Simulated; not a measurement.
# Ga3Sb: altered inputs and their outcomes

The task, for Ga3Sb: alter the input in ways that users do by mistake, and trace each outcome to its cause.

Program: an electronic-structure code. Level of theory: DFT PBE, scalar-relativistic, plane waves, PAW. These are calculated values, not measurements.

3 further runs of the same task are left out: 2 that didn't finish, 1 set aside as unsound or not needed.

### 1 The system as given

The structure is tetragonal, space group I4/mmm (No. 139). Conventional cell: a = 4.318 Å, b = 4.318 Å, c = 9.521 Å, α = 90.00°, β = 90.00°, γ = 90.00°. Ga (site symmetry -4m2) is surrounded by 8 Ga at 3.05 to 3.21 Å and 4 Sb at 3.21 Å. Ga (site symmetry 4/mmm) is surrounded by 4 Sb at 3.05 Å and 8 Ga at 3.21 Å. Around Sb (site symmetry 4/mmm) lie 12 Ga at 3.05 to 3.21 Å.

Coordinates:

```cif
data_structure
_symmetry_space_group_name_H-M 'P 1'
_symmetry_Int_Tables_number 1
_cell_length_a 5.6554
_cell_length_b 5.6554
_cell_length_c 5.6554
_cell_angle_alpha 135.119
_cell_angle_beta 135.119
_cell_angle_gamma 65.346
_cell_volume 88.74
loop_
_atom_site_label
_atom_site_type_symbol
_atom_site_fract_x
_atom_site_fract_y
_atom_site_fract_z
_atom_site_occupancy
Ga1 Ga 0.75000 0.25000 0.50000 1
Ga2 Ga 0.25000 0.75000 0.50000 1
Ga3 Ga 0.50000 0.50000 0.00000 1
Sb1 Sb 0.00000 0.00000 0.00000 1
```

Source of the structure: the Materials Project (structure only). It is taken as it stands there.

### 2 The base input

Contents of input.yaml:

```yaml
crystal:
  lattice:
    - [-2.158799, 2.158799, 4.760484]
    - [2.158799, -2.158799, 4.760484]
    - [2.158799, 2.158799, -4.760484]
  atoms:
    - { symbol: Ga, position: [0.75, 0.25, 0.5] }
    - { symbol: Ga, position: [0.25, 0.75, 0.5] }
    - { symbol: Ga, position: [0.5, 0.5, 0.0] }
    - { symbol: Sb, position: [0.0, 0.0, 0.0] }
basis:
  ecutwfc: 420
kpoints:
  mp_grid: { grid: [14, 14, 14] }
hamiltonian:
  xc: pbe
scf:
  occupations: { method: gaussian, width: 0.1 }
output:
  forces: true
  stress: true
  eigenvalues: true
  populations: true
  write_density: true
  write_potential: true
  elf: true
  volumetric_format: npy
```

It was run beforehand and gave: -4458.3093 eV/atom at zero smearing, pressure -0.46 GPa, largest force 0.000 eV/Å, no gap on the mesh, in 7 SCF cycles and 45 s.

Besides its fault, a trial may differ from the base in small things (no populations, a cap on cycles, a coarser mesh, a wider smearing) that keep it short.

### 3 Trial 1

Contents of input.yaml:

```yaml
crystal:
  lattice:
    - [-2.158799, 2.158799, 4.760484]
    - [2.158799, -2.158799, 4.760484]
    - [2.158799, 2.158799, -4.760484]
  atoms:
    - { symbol: Ga, position: [0.7866572911, 0.2857323121, 0.5584297338] }
    - { symbol: Ga, position: [0.2879725296, 0.7813830889, 0.5305875629] }
    - { symbol: Ga, position: [0.5295527012, 0.5021944837, 0.0187546833] }
    - { symbol: Sb, position: [-0.0173855559, -0.0430452795, -0.0080461432] }
basis:
  ecutwfc: 420
kpoints:
  mp_grid: { grid: [6, 6, 6] }
hamiltonian:
  xc: pbe
scf:
  occupations: { method: gaussian, width: 0.1 }
output:
  forces: true
  stress: true
  eigenvalues: true
relax:
  adjacent_minimum: "off"
  f_tol: 0.005
  max_steps: 3
  cell: { stress_tol: 0.05 }
```

Started as:

```console
$ dft run input.yaml --threads 1 --pin off --max-ram 2560MiB --backend cpu --events-out ev --progress --plain --runs-dir out
```

The log of the run:

```text
Warning: RAYON_NUM_THREADS=1 ignored (pool sized by the plan → 1); use --threads N
Engine: dft, aarch64-unknown-linux-gnu
Pseudopotentials: kind: paw
Pseudopotential: Ga, paw, valence charge 13, recommended cutoff 420 eV (normal), Ga.paw
Pseudopotential: Sb, paw, valence charge 15, recommended cutoff 420 eV (normal), Sb.paw
Functional definition: PBE
  parameter kappa = 0.804
  parameter beta = 0.06672455060314922
  exchange = pbe_x(kappa = kappa, mu = beta*pi^2/3)
  correlation = pbe_c(beta = beta)
Crystal: 4 atoms, lattice volume = 88.743 Å³
Basis set: ecut = 420 eV, 1743 PW (Γ), exchange–correlation on 80×80×80 points (8 copies of the dense FFT grid, shifted against one another)
Bands: 33, of which v1, the nominal top of the filled ones, is band 27 counted from 1 (26 counted from 0)
Symmetry: 1 space group operations
Space group: P1 (ITA 1), of the structure as read, at distance tolerance 4.5e-5 Å
k-points: 112 of 216 (time reversal used)
Non-local potential: Ga, projectors of the file, l = 0: 2, l = 1: 2, l = 2: 3, l = 3: 1
Non-local potential: Sb, projectors of the file, l = 0: 2, l = 1: 2, l = 2: 2, l = 3: 2
PAW form: soft (Blöchl's): semilocal exchange-correlation on the pseudo side does not see the compensation charge
PAW one-centre angular grid: Ga, 590 points (default); XC on 64 Gauss nodes
PAW one-centre angular grid: Sb, 590 points (default); XC on 64 Gauss nodes
Initial density: superposition of atomic densities (neutral atoms: chi_scale 0, normalization atom), corrected by the library's trained network
Initial wavefunctions: pseudopotential atomic-orbital guess
Functional: x = pbe(κ = 0.804, μ = 0.2195149727645171), c = pbe(β = 0.06672455060314922)
SCF iter   1: F=—  HF=-17833.110666 eV  |F-HF|=—  |Δ(HF+E_count)|=         —  Δρ=1.31e-3  dr2=1.73e-3  ethr=1.77e-3  ⟨swp⟩=6.8  Hψ=15231  notcnv=0  defer=2
preconditioner: auto → Kerker (q_TF=auto, 2.512 Å⁻¹)  [metal: Δε(μ)=0.056 eV  Ē_g=14.559 eV  σ=0.100 eV  W_gap=0.30  n_scr=30 (ndim 8)  ℏωp=26.1 eV  f_vac=0.000  D(μ)=1.46/eV (n_scr^D=10)]
SCF iter   2: F=—  HF=-17833.108535 eV  |F-HF|=—  |Δ(HF+E_count)|=   2.13e-3  Δρ=8.73e-4  dr2=8.35e-4  ethr=3.21e-6  ⟨swp⟩=2.0  Hψ=7536  notcnv=0  defer=3
SCF iter   3: F=—  HF=-17833.108566 eV  |F-HF|=—  |Δ(HF+E_count)|=   3.09e-5  Δρ=4.01e-4  dr2=1.50e-4  ethr=1.55e-6  ⟨swp⟩=2.0  Hψ=6579  notcnv=0  defer=3
SCF iter   4: F=—  HF=-17833.108495 eV  |F-HF|=—  |Δ(HF+E_count)|=   7.07e-5  Δρ=1.90e-4  dr2=2.85e-5  ethr=2.77e-7  ⟨swp⟩=2.0  Hψ=6019  notcnv=0  defer=3
SCF iter   5: F=—  HF=-17833.108489 eV  |F-HF|=—  |Δ(HF+E_count)|=   5.50e-6  Δρ=1.13e-4  dr2=1.15e-5  ethr=5.28e-8  ⟨swp⟩=2.0  Hψ=6052  notcnv=0  defer=3
SCF iter   6: F=—  HF=-17833.108487 eV  |F-HF|=—  |Δ(HF+E_count)|=   2.45e-6  Δρ=2.21e-5  dr2=6.11e-7  ethr=2.13e-8  ⟨swp⟩=2.0  Hψ=6579  notcnv=0  defer=3
SCF iter   7: F=-17833.108487 eV  HF=-17833.108487 eV  |F-HF|=2.48e-8  |Δ(HF+E_count)|=   1.21e-7  Δρ=7.34e-6  dr2=4.99e-8  ethr=1.85e-10  ⟨swp⟩=6.5  Hψ=16809  notcnv=0
SCF 1 converged in 7 iterations: F = -17833.108487 eV  dr2 = 4.99e-8
relax step   1: F+E_penalty+E_count = -17833.10848675 eV  Δ(F+E_penalty+E_count) = +0.000e0 eV  max|allowed force component| = 8.135e-1 eV/Å  Δτ_max = 0.0000 Å  P = +1.375 GPa  Ω = 88.743 Å³  (7 SCF iters, dr2 threshold 1.00e-7 eV, accepted)
Crystal: 4 atoms, lattice volume = 88.772 Å³
Basis set: ecut = 420 eV, 1735 PW (Γ), exchange–correlation on 80×80×80 points (8 copies of the dense FFT grid, shifted against one another)
Initial density: handed on by an earlier stage of this run
Initial wavefunctions: those handed on with the density
iter 1 solved again at ethr=2.90e-5 eV; its pass at ethr=3.10e-3 eV (dr2=1.57e-2 eV) is discarded
SCF iter   1: F=—  HF=-17833.274652 eV  |F-HF|=—  |Δ(HF+E_count)|=         —  Δρ=5.38e-3  dr2=1.57e-2  ethr=2.90e-5  ⟨swp⟩=2.4  Hψ=21866  notcnv=0
preconditioner: auto → Kerker (q_TF=auto, 2.511 Å⁻¹)  [metal: Δε(μ)=0.040 eV  Ē_g=14.521 eV  σ=0.100 eV  W_gap=0.22  n_scr=30 (ndim 8)  ℏωp=26.1 eV  f_vac=0.000  D(μ)=1.15/eV (n_scr^D=2)]
SCF iter   2: F=—  HF=-17833.273109 eV  |F-HF|=—  |Δ(HF+E_count)|=   1.54e-3  Δρ=3.12e-3  dr2=6.55e-3  ethr=2.90e-5  ⟨swp⟩=1.0  Hψ=3696  notcnv=0
SCF iter   3: F=—  HF=-17833.272824 eV  |F-HF|=—  |Δ(HF+E_count)|=   2.86e-4  Δρ=5.95e-4  dr2=3.79e-4  ethr=1.21e-5  ⟨swp⟩=2.0  Hψ=6718  notcnv=0
SCF iter   4: F=—  HF=-17833.272723 eV  |F-HF|=—  |Δ(HF+E_count)|=   1.01e-4  Δρ=3.72e-4  dr2=1.41e-4  ethr=7.02e-7  ⟨swp⟩=2.2  Hψ=6058  notcnv=0
SCF iter   5: F=—  HF=-17833.272677 eV  |F-HF|=—  |Δ(HF+E_count)|=   4.59e-5  Δρ=1.33e-4  dr2=3.17e-5  ethr=2.62e-7  ⟨swp⟩=2.0  Hψ=5616  notcnv=0
SCF iter   6: F=—  HF=-17833.272669 eV  |F-HF|=—  |Δ(HF+E_count)|=   7.81e-6  Δρ=3.51e-5  dr2=2.47e-6  ethr=5.87e-8  ⟨swp⟩=2.4  Hψ=6184  notcnv=0
SCF iter   7: F=-17833.272668 eV  HF=-17833.272668 eV  |F-HF|=1.67e-7  |Δ(HF+E_count)|=   6.95e-7  Δρ=1.12e-5  dr2=1.81e-7  ethr=7.41e-10  ⟨swp⟩=4.2  Hψ=17498  notcnv=0
SCF 2 converged in 7 iterations: F = -17833.272668 eV  dr2 = 1.81e-7
relax step   2: F+E_penalty+E_count = -17833.27266820 eV  Δ(F+E_penalty+E_count) = -1.642e-1 eV  max|allowed force component| = 1.418e-1 eV/Å  Δτ_max = 0.1696 Å  P = -0.080 GPa  Ω = 88.772 Å³  energy of the carried Pulay correction = -7.173e-6 eV  (7 SCF iters, dr2 threshold 4.00e-7 eV, accepted)
Crystal: 4 atoms, lattice volume = 87.917 Å³
Basis set: ecut = 420 eV, 1733 PW (Γ), exchange–correlation on 80×80×80 points (8 copies of the dense FFT grid, shifted against one another)
iter 1 solved again at ethr=3.53e-6 eV; its pass at ethr=3.10e-3 eV (dr2=1.90e-3 eV) is discarded
SCF iter   1: F=—  HF=-17833.292990 eV  |F-HF|=—  |Δ(HF+E_count)|=         —  Δρ=1.92e-3  dr2=1.91e-3  ethr=3.53e-6  ⟨swp⟩=2.0  Hψ=22844  notcnv=0
preconditioner: auto → Kerker (q_TF=auto, 2.515 Å⁻¹)  [metal: Δε(μ)=0.013 eV  Ē_g=14.527 eV  σ=0.100 eV  W_gap=0.08  n_scr=26 (ndim 8)  ℏωp=26.3 eV  f_vac=0.000  D(μ)=1.64/eV (n_scr^D=10)]
SCF iter   2: F=—  HF=-17833.292815 eV  |F-HF|=—  |Δ(HF+E_count)|=   1.75e-4  Δρ=1.15e-3  dr2=7.74e-4  ethr=3.53e-6  ⟨swp⟩=1.0  Hψ=3696  notcnv=0
SCF iter   3: F=—  HF=-17833.292807 eV  |F-HF|=—  |Δ(HF+E_count)|=   8.08e-6  Δρ=2.22e-4  dr2=4.60e-5  ethr=1.43e-6  ⟨swp⟩=2.0  Hψ=6724  notcnv=0
SCF iter   4: F=—  HF=-17833.292801 eV  |F-HF|=—  |Δ(HF+E_count)|=   5.70e-6  Δρ=1.03e-4  dr2=1.01e-5  ethr=8.51e-8  ⟨swp⟩=2.0  Hψ=6705  notcnv=0
SCF iter   5: F=—  HF=-17833.292798 eV  |F-HF|=—  |Δ(HF+E_count)|=   3.68e-6  Δρ=4.55e-5  dr2=1.44e-6  ethr=1.88e-8  ⟨swp⟩=2.0  Hψ=6165  notcnv=0
SCF iter   6: F=—  HF=-17833.292801 eV  |F-HF|=—  |Δ(HF+E_count)|=   3.70e-6  Δρ=1.36e-5  dr2=3.34e-7  ethr=2.67e-9  ⟨swp⟩=2.0  Hψ=6726  notcnv=0
SCF iter   7: F=—  HF=-17833.292801 eV  |F-HF|=—  |Δ(HF+E_count)|=   9.24e-8  Δρ=4.31e-6  dr2=2.56e-8  ethr=6.18e-10  ⟨swp⟩=2.0  Hψ=6721  notcnv=0
SCF iter   8: F=—  HF=-17833.292801 eV  |F-HF|=—  |Δ(HF+E_count)|=   4.38e-9  Δρ=1.51e-6  dr2=2.78e-9  ethr=4.74e-11  ⟨swp⟩=2.3  Hψ=6225  notcnv=0
SCF iter   9: F=—  HF=-17833.292801 eV  |F-HF|=—  |Δ(HF+E_count)|=  5.68e-10  Δρ=1.11e-6  dr2=8.30e-10  ethr=5.14e-12  ⟨swp⟩=2.5  Hψ=7361  notcnv=0
SCF iter  10: F=—  HF=-17833.292801 eV  |F-HF|=—  |Δ(HF+E_count)|=  9.93e-10  Δρ=2.23e-7  dr2=7.83e-11  ethr=1.54e-12  ⟨swp⟩=2.8  Hψ=7437  notcnv=0
SCF iter  11: F=-17833.292801 eV  HF=-17833.292801 eV  |F-HF|=1.09e-11  |Δ(HF+E_count)|=  1.09e-11  Δρ=7.42e-8  dr2=6.68e-12  ethr=1.00e-12  ⟨swp⟩=5.1  Hψ=15507  notcnv=0
SCF 3 converged in 11 iterations: F = -17833.292801 eV  dr2 = 6.68e-12
relax step   3: F+E_penalty+E_count = -17833.29280135 eV  Δ(F+E_penalty+E_count) = -2.013e-2 eV  max|allowed force component| = 6.918e-2 eV/Å  Δτ_max = 0.0622 Å  P = +0.312 GPa  Ω = 87.917 Å³  energy of the carried Pulay correction = +2.063e-4 eV  (11 SCF iters, accepted)
Step failed. What follows is not a result of the run: it is the report of the last solve that finished, which converged after 11 SCF iterations.
Free energy (F): -17833.292801 eV
Harris-Foulkes:  -17833.292801 eV  (|F-HF|=1.09e-11)
Internal energy: -17833.284636 eV  (E = F + TS)
E sigma→0 (E₀):  -17833.288719 eV
Entropy (-TS):   -0.008165 eV (-2.041 meV/atom)
Fermi energy:    9.694540 eV
--- Per-component energies (eV) ---
  E_band       = -277.710050
  E_kinetic    = 548.958791
  E_local      = -6949.164981  (includes V_loc(G=0)·N_el)
  E_nonlocal   = 1626.426672
  E_hartree    = 3235.834002
  E_xc         = -346.665254
  E_vxc        = -270.377642  (∫ρ·V_xc dr)
  E_paw        = -10528.332381  (= ΣΔE_a)
  E_vpaw       = -1705.220631  (= ΣTr[D̂ρ^β])
  E_aug_tail   = -0.000284  (compensation charges beyond the density's cutoff)
  E_ewald      = -5420.341203
  E_smearing   = -0.008165  (= −TS)
  E_closure    = 0.000000  (closes the sum)
  Σ components = -17833.292801   (vs F -17833.292801, Δ=0.00e0)
--- Forces (eV/Å), atoms counted from 1 ---
  atom   1  Ga    -0.03007503    -0.00842455     0.04434861
  atom   2  Ga    -0.04907684    -0.00420851     0.00633581
  atom   3  Ga     0.03536379     0.00470302    -0.06918007
  atom   4  Sb     0.04378816     0.00793010     0.01849571
  max |Σ_I F_I| component: 8.63e-8 eV/Å
--- Stress (GPa, compression-positive) ---
        0.632494       0.149795      -0.544665
        0.149795       0.646845       0.105863
       -0.544665       0.105863      -0.462630
  P = ⅓ Tr σ = 0.2722 GPa (2.722 kbar)
--- Band table (eV; the first three rows and the last of 112) ---
  k-point 0: bands = ["-19.4523", "-19.4466", "-19.4448", "-19.4316", "-19.4310", "-5.2416", "-5.2057", "-5.1836", "-5.1711", "-5.1647", "-5.1444", "-5.1420", "-5.1388", "-5.1218", "-5.0947", "-5.0591", "-5.0418", "-5.0381", "-5.0304", "-4.9765", "-1.9127", "4.5520", "6.0318", "6.7588", "7.4376", "7.8579", "7.9589", "9.2670", "9.3344", "10.4757", "10.7302", "13.6648", "13.6864"]
  k-point 1: bands = ["-19.4518", "-19.4468", "-19.4450", "-19.4315", "-19.4302", "-5.2224", "-5.1883", "-5.1814", "-5.1685", "-5.1598", "-5.1507", "-5.1431", "-5.1148", "-5.1103", "-5.0902", "-5.0733", "-5.0605", "-5.0500", "-5.0433", "-5.0007", "-1.5141", "3.9418", "6.0567", "6.2243", "6.4335", "6.6742", "7.7629", "9.7041", "10.8904", "11.6478", "12.5199", "12.8509", "14.2023"]
  k-point 2: bands = ["-19.4508", "-19.4472", "-19.4454", "-19.4326", "-19.4273", "-5.2207", "-5.1845", "-5.1746", "-5.1610", "-5.1482", "-5.1468", "-5.1327", "-5.1273", "-5.0974", "-5.0836", "-5.0790", "-5.0744", "-5.0661", "-5.0569", "-5.0125", "-0.3968", "3.0299", "4.9088", "5.4162", "5.6741", "5.9798", "8.0323", "8.2494", "12.6452", "13.5177", "14.2776", "14.9799", "15.4064"]
  k-point 111: bands = ["-19.4522", "-19.4465", "-19.4446", "-19.4317", "-19.4310", "-5.2373", "-5.2344", "-5.2273", "-5.2203", "-5.1758", "-5.1554", "-5.1349", "-5.0902", "-5.0765", "-5.0755", "-5.0417", "-5.0371", "-5.0320", "-5.0218", "-4.9764", "-0.8738", "0.9727", "5.6242", "6.4836", "6.5673", "7.0591", "11.8334", "12.5879", "12.7042", "13.6107", "14.3063", "14.5484", "15.1198"]
End of that report.
Error: variable-cell relaxation did not converge after 3 steps: max|allowed force component| = 6.92e-2 eV/Å (threshold 5.0e-3), largest principal stress residual = 9.38e-1 GPa on the free part of the cell (threshold 5.0e-2). Raise `relax.max_steps` over both its present limit and 3, loosen the thresholds, or start from a cell closer to the target (`relax.cell.p_target` or `relax.cell.sigma_target`). Where this run's directory can be resumed (`checkpoint.write`), a resume goes on for up to `relax.max_steps` more
```

Wall time 1.7 min (1 thread of Arm Neoverse V2, shared host); peak memory 0.53 GiB.

What went wrong: The run did not converge. The fault is a relaxation cut at too few steps. Forces or stress still stood over their tolerances at the last step allowed. The cure is more steps.

(Continued in part 2 of 3.)
